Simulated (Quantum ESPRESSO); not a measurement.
# CrN (P-6m2) in Quantum ESPRESSO: reference runs, part 2 of 2

Quantum ESPRESSO 7.5. The steps go on from the part before.

### Step 3. Single point, PBE, collinear spin, ferromagnetic start (atoms moved at random, drawn with an rms of 0.05 Å)

Input file pw.in:

```
&CONTROL
  calculation = 'scf'
  prefix = 'pwscf'
  outdir = './tmp'
  pseudo_dir = './pseudo'
  tprnfor = .true.
  tstress = .true.
  disk_io = 'nowf'
/
&SYSTEM
  ibrav = 0
  nat = 2
  ntyp = 2
  ecutwfc = 60
  ecutrho = 480
  nbnd = 19
  occupations = 'smearing'
  smearing = 'fd'
  degauss = 0.00367493
  nspin = 2
  starting_magnetization(1) = 0.2143
  starting_magnetization(2) = 0
/
&ELECTRONS
  conv_thr = 4d-10
  electron_maxstep = 120
  mixing_beta = 0.3
/
ATOMIC_SPECIES
Cr    51.9961 cr_pbe_v1.5.uspp.F.UPF
N     14.0070 N.pbe-n-radius_5.UPF
CELL_PARAMETERS angstrom
   2.6717856673    0.0000000000    0.0000000000
  -1.3358928337    2.3138342614    0.0000000000
   0.0000000000    0.0000000000    2.5789430800
ATOMIC_POSITIONS crystal
Cr     0.6711700000    0.3346280000    0.5006010000
N      0.3313420000    0.6867130000    0.0134010000
K_POINTS automatic
11 11 10 0 0 0
```

Potentials or basis: SSSP 1.3 efficiency PBE.

On the command line:

```sh
$ OMP_NUM_THREADS=1 pw.x -in pw.in > pw.out
```

pw.out:

```text
This program is part of the open-source Quantum ESPRESSO suite
     for quantum simulation of materials; please cite
[... 6 lines left out ...]
     --------------------
     sticks:   dense  smooth     PW     G-vecs:    dense   smooth      PW
     Sum         847     421    139                19155     6745    1207

     Using Slab Decomposition

     bravais-lattice index     =            0
     lattice parameter (alat)  =       5.0489  a.u.
     unit-cell volume          =     107.5901 (a.u.)^3
     number of atoms/cell      =            2
     number of atomic types    =            2
     number of electrons       =        19.00
     number of Kohn-Sham states=           19
     kinetic-energy cutoff     =      60.0000  Ry
     charge density cutoff     =     480.0000  Ry
     scf convergence threshold =      4.0E-10
     mixing beta               =       0.3000
     number of iterations used =            8  plain     mixing
     Exchange-correlation= PBE
                           (   1   4   3   4   0   0   0)

     celldm(1)=   5.048943  celldm(2)=   0.000000  celldm(3)=   0.000000
     celldm(4)=   0.000000  celldm(5)=   0.000000  celldm(6)=   0.000000

     crystal axes: (cart. coord. in units of alat)
               a(1) = (   1.000000   0.000000   0.000000 )
               a(2) = (  -0.500000   0.866025   0.000000 )
               a(3) = (   0.000000   0.000000   0.965251 )

     reciprocal axes: (cart. coord. in units 2 pi/alat)
               b(1) = (  1.000000  0.577350 -0.000000 )
               b(2) = (  0.000000  1.154701  0.000000 )
               b(3) = (  0.000000 -0.000000  1.036000 )

     PseudoPot. # 1 for Cr read from file:
     cr_pbe_v1.5.uspp.F.UPF
     Pseudo is Ultrasoft + core correction, Zval = 14.0
     Generated by new atomic code, or converted to UPF format
     Using radial grid of  857 points,  6 beta functions with:
                l(1) =   0
                l(2) =   0
                l(3) =   1
                l(4) =   1
                l(5) =   2
                l(6) =   2
     Q(r) pseudized with  8 coefficients,  rinner =    0.950   0.950   0.950
                                                       0.950   0.950

     PseudoPot. # 2 for N  read from file:
     N.pbe-n-radius_5.UPF
     Pseudo is Ultrasoft + core correction, Zval =  5.0
     Generated using "atomic" code by A. Dal Corso  v.5.1
     Using radial grid of 1085 points,  4 beta functions with:
                l(1) =   0
                l(2) =   0
                l(3) =   1
                l(4) =   1
     Q(r) pseudized with 0 coefficients

     atomic species   valence    mass     pseudopotential
     Cr               14.00    51.99610     Cr( 1.00)
     N                 5.00    14.00700     N ( 1.00)

     Starting magnetic structure
     atomic species   magnetization
     Cr              0.214
     N               0.000

     No symmetry found

   Cartesian axes

     site n.     atom                  positions (alat units)
         1        Cr     tau(   1) = (   0.5038560   0.2897963   0.4832055  )
         2        N      tau(   2) = (  -0.0120145   0.5947109   0.0129353  )

     number of k points=   606  Fermi-Dirac smearing, width (Ry)=  0.0037

     Number of k-points >= 100: set verbosity='high' to print them.

     Dense  grid:    19155 G-vectors     FFT dimensions: (  36,  36,  36)

     Smooth grid:     6745 G-vectors     FFT dimensions: (  25,  25,  25)

     Check: negative core charge=   -0.000013
     Generating pointlists ...
     new r_m :   0.3021 (alat units)  1.5251 (a.u.) for type    1
     new r_m :   0.3021 (alat units)  1.5251 (a.u.) for type    2

     Initial potential from superposition of free atoms

     starting charge      18.0000, renormalised to      19.0000

     negative rho (up, down):  4.499E-04 2.898E-04
     Starting wfcs are   14 randomized atomic wfcs +    5 random wfcs

     Self-consistent Calculation

     iteration #  1     ecut=    60.00 Ry     beta= 0.30
     Davidson diagonalization with overlap
     ethr =  1.00E-02,  avg # of iterations =  5.2

     negative rho (up, down):  4.665E-04 6.963E-04

     total energy              =    -195.24464942 Ry
     estimated scf accuracy    <       2.17143752 Ry

     total magnetization       =     1.00 Bohr mag/cell
     absolute magnetization    =     1.08 Bohr mag/cell

     iteration #  2     ecut=    60.00 Ry     beta= 0.30
     Davidson diagonalization with overlap
     ethr =  1.00E-02,  avg # of iterations =  1.7

     negative rho (up, down):  3.631E-04 7.336E-04

     total energy              =    -195.65066649 Ry
     estimated scf accuracy    <       0.47561611 Ry

     total magnetization       =     0.98 Bohr mag/cell
     absolute magnetization    =     1.47 Bohr mag/cell

     iteration #  3     ecut=    60.00 Ry     beta= 0.30
     Davidson diagonalization with overlap
     ethr =  2.50E-03,  avg # of iterations =  1.0

     negative rho (up, down):  2.485E-04 1.274E-03

     total energy              =    -195.73137718 Ry
     estimated scf accuracy    <       0.06963471 Ry

     total magnetization       =     0.94 Bohr mag/cell
     absolute magnetization    =     1.23 Bohr mag/cell

     iteration #  4     ecut=    60.00 Ry     beta= 0.30
     Davidson diagonalization with overlap
     ethr =  3.66E-04,  avg # of iterations =  2.2

     negative rho (up, down):  2.157E-04 1.169E-03

     total energy              =    -195.74214713 Ry
     estimated scf accuracy    <       0.05676604 Ry

     total magnetization       =     0.78 Bohr mag/cell
     absolute magnetization    =     1.10 Bohr mag/cell

     iteration #  5     ecut=    60.00 Ry     beta= 0.30
     Davidson diagonalization with overlap
     ethr =  2.99E-04,  avg # of iterations =  1.0

     negative rho (up, down):  1.864E-04 1.111E-03

     total energy              =    -195.75397360 Ry
     estimated scf accuracy    <       0.00854603 Ry

     total magnetization       =     0.72 Bohr mag/cell
     absolute magnetization    =     0.96 Bohr mag/cell

     iteration #  6     ecut=    60.00 Ry     beta= 0.30
     Davidson diagonalization with overlap
     ethr =  4.50E-05,  avg # of iterations =  1.5

     negative rho (up, down):  1.634E-04 1.326E-03

     total energy              =    -195.75634159 Ry
     estimated scf accuracy    <       0.00600215 Ry

     total magnetization       =     0.46 Bohr mag/cell
     absolute magnetization    =     0.67 Bohr mag/cell
[... 139 lines left out ...]
     total energy              =    -195.76080461 Ry
     estimated scf accuracy    <       0.00000003 Ry

     total magnetization       =     0.00 Bohr mag/cell
     absolute magnetization    =     0.00 Bohr mag/cell

     iteration # 19     ecut=    60.00 Ry     beta= 0.30
     Davidson diagonalization with overlap
     ethr =  1.55E-10,  avg # of iterations =  2.0

     negative rho (up, down):  3.757E-04 3.754E-04

     total energy              =    -195.76080468 Ry
     estimated scf accuracy    <          7.1E-09 Ry

     total magnetization       =     0.00 Bohr mag/cell
     absolute magnetization    =     0.00 Bohr mag/cell

     iteration # 20     ecut=    60.00 Ry     beta= 0.30
     Davidson diagonalization with overlap
     ethr =  3.73E-11,  avg # of iterations =  2.0

     negative rho (up, down):  3.756E-04 3.755E-04

     total energy              =    -195.76080471 Ry
     estimated scf accuracy    <          1.7E-09 Ry

     total magnetization       =    -0.00 Bohr mag/cell
     absolute magnetization    =     0.00 Bohr mag/cell

     iteration # 21     ecut=    60.00 Ry     beta= 0.30
     Davidson diagonalization with overlap
     ethr =  9.13E-12,  avg # of iterations =  2.0

     negative rho (up, down):  3.755E-04 3.755E-04

     total energy              =    -195.76080472 Ry
     estimated scf accuracy    <          4.2E-10 Ry

     total magnetization       =    -0.00 Bohr mag/cell
     absolute magnetization    =     0.00 Bohr mag/cell

     iteration # 22     ecut=    60.00 Ry     beta= 0.30
     Davidson diagonalization with overlap
     ethr =  2.23E-12,  avg # of iterations =  2.0

     negative rho (up, down):  3.755E-04 3.755E-04

     Magnetic moment per site  (integrated on atomic sphere of radius R)
     atom   1 (R=0.302)  charge= 10.9142  magn=  0.0000
     atom   2 (R=0.302)  charge=  4.2764  magn=  0.0000

     End of self-consistent calculation

     Number of k-points >= 100: set verbosity='high' to print the bands.

     the Fermi energy is    19.7278 ev

!    total energy              =    -195.76080473 Ry
     estimated scf accuracy    <          8.7E-11 Ry
     smearing contrib. (-TS)   =      -0.00084922 Ry
     internal energy E=F+TS    =    -195.75995551 Ry

     The total energy is F=E-TS. E is the sum of the following terms:
     one-electron contribution =     -53.72756009 Ry
     hartree contribution      =      39.60832144 Ry
     xc contribution           =     -27.98288496 Ry
     ewald contribution        =    -153.65783189 Ry

     total magnetization       =     0.00 Bohr mag/cell
     absolute magnetization    =     0.00 Bohr mag/cell

     convergence has been achieved in  22 iterations

     negative rho (up, down):  3.755E-04 3.755E-04

     Forces acting on atoms (cartesian axes, Ry/au):

     atom    1 type  1   force =    -0.02185339    0.02345227    0.01722967
     atom    2 type  2   force =     0.02185339   -0.02345227   -0.01722967

     Total force =     0.051467     Total SCF correction =     0.000004

     Computing stress (Cartesian axis) and pressure

     negative rho (up, down):  3.755E-04 3.755E-04
          total   stress  (Ry/bohr**3)                   (kbar)     P=       45.21
   0.00017229   0.00003659  -0.00004616           25.35        5.38       -6.79
   0.00003659   0.00026924   0.00005316            5.38       39.61        7.82
  -0.00004616   0.00005316   0.00048055           -6.79        7.82       70.69

=------------------------------------------------------------------------------=
   JOB DONE.
=------------------------------------------------------------------------------=
```

Run time: 6.9 min. Hardware: 1 thread of Arm Neoverse V2, shared host; peak memory 0.4 GiB.

Results:

| Quantity | Value |
| --- | --- |
| Free energy | -2663.4614 eV |
| Pressure | 4.5 GPa |
| Largest force | 0.936 eV/Å |
| Band gap on the k mesh | none (metal or under the smearing width) |
| Net moment | 0.00 μB per cell |
| Absolute moment | 0.00 μB per cell |
| Valence electrons inside the program's atomic spheres | Cr 10.91; N 4.28 |

Forces in eV/Å, atoms in the order of the input:
```
Cr  -0.562  0.603  0.443
N    0.562 -0.603 -0.443
```

Levels at points of the mesh, in eV from the Fermi level:
Spin up:
```csv
k point,band 5,band 6,band 7,band 8,band 9,band 10,band 11,band 12,band 13,band 14
"(0.00, 0.00, 0.00)",-18.74,-4.72,-4.57,-4.12,-2.53,0.24,0.38,2.13,2.52,5.99
"(0.00, 0.00, -0.50)",-16.27,-9.57,-4.18,-3.37,-1.49,-1.45,0.78,1.27,2.30,10.56
```
Spin down:
```tsv
k point	band 7	band 8	band 9	band 10	band 11	band 12
(0.00, 0.00, 0.00)	-4.57	-4.12	-2.53	0.24	0.38	2.13
(0.00, 0.00, -0.50)	-4.18	-3.37	-1.49	-1.45	0.78	1.27
```

Caveat: the starting moments collapsed, and a magnetic state may lie lower.
